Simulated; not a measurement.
GaGe: relaxation of cell and atoms with PBE

The system is GaGe.

```
CELL_PARAMETERS angstrom
0.00000 2.89784 2.89784
2.89784 0.00000 2.89784
2.89784 2.89784 0.00000
ATOMIC_POSITIONS crystal
Ge 0.00000 0.00000 0.00000
Ga 0.25000 0.25000 0.25000
```

The cell comes from a database or a generator and needn't be the stable form of this composition.

```
Program               : unnamed code
Task                  : relaxation of cell and atoms
Functional            : PBE
Potentials or basis   : built-in PAW
Cutoff                : 420 eV (not typed: the program's choice for these potentials)
k mesh                : 8 × 8 × 8
Occupations           : fermi-dirac, width 0.05 eV
Spin                  : no spin polarisation
Target pressure       : 20 GPa
Target pressure (GPa) : 20
```

- Relaxed volume: 19.22 Å³/atom
- Relaxed cell: a = 3.788 Å, b = 3.788 Å, c = 3.788 Å, α = 60.00°, β = 60.00°, γ = 60.00°
- Space group after relaxing (to 0.05 Å): F-43m (No. 216)
- Energy change on relaxing (the enthalpy is what falls): +260.0 meV/atom
- Ionic steps: 6
- Pressure after relaxing: 20.0 GPa
- Band gap on the k mesh: none (metal or under the smearing width)

Step by step:
```
step  energy change (eV)  largest force (eV/Å)  volume (Å³)
   1              0.0000                0.0000        48.67
   2              0.1986                0.0000        41.89
   3              0.7048                0.0000        37.10
   4              0.4979                0.0000        38.61
   5              0.5180                0.0000        38.44
   6              0.5200                0.0000        38.44
```

Final structure:
```yaml
crystal:
  lattice:
    - [0.00000, 2.67878, 2.67878]
    - [2.67878, 0.00000, 2.67878]
    - [2.67878, 2.67878, 0.00000]
  atoms:
    - { symbol: Ge, position: [0.00000, 0.00000, 0.00000] }
    - { symbol: Ga, position: [0.25000, 0.25000, 0.25000] }
```

Levels at points of the mesh, in eV from the Fermi level:
```csv
k point,band 10,band 11,band 12,band 13,band 14,band 15,band 16,band 17,band 18
"(0.00, 0.00, 0.00)",-14.47,-12.03,2.21,2.21,2.21,4.54,4.87,4.87,4.87
"(0.00, 0.00, -0.50)",-14.46,-9.35,-6.31,0.49,0.49,3.30,5.85,5.85,8.65
"(0.00, -0.50, -0.50)",-14.45,-7.96,-6.49,-1.68,-1.68,2.36,2.60,13.42,13.42
```

Wall time 9.1 s on 2 threads of Arm Neoverse V2 (shared host), peak memory 0.34 GiB.

Caveat: the volume moved by over 15 %; the plane-wave basis is chosen anew once the cell has moved, so the energies of steps on either side of that aren't comparable.
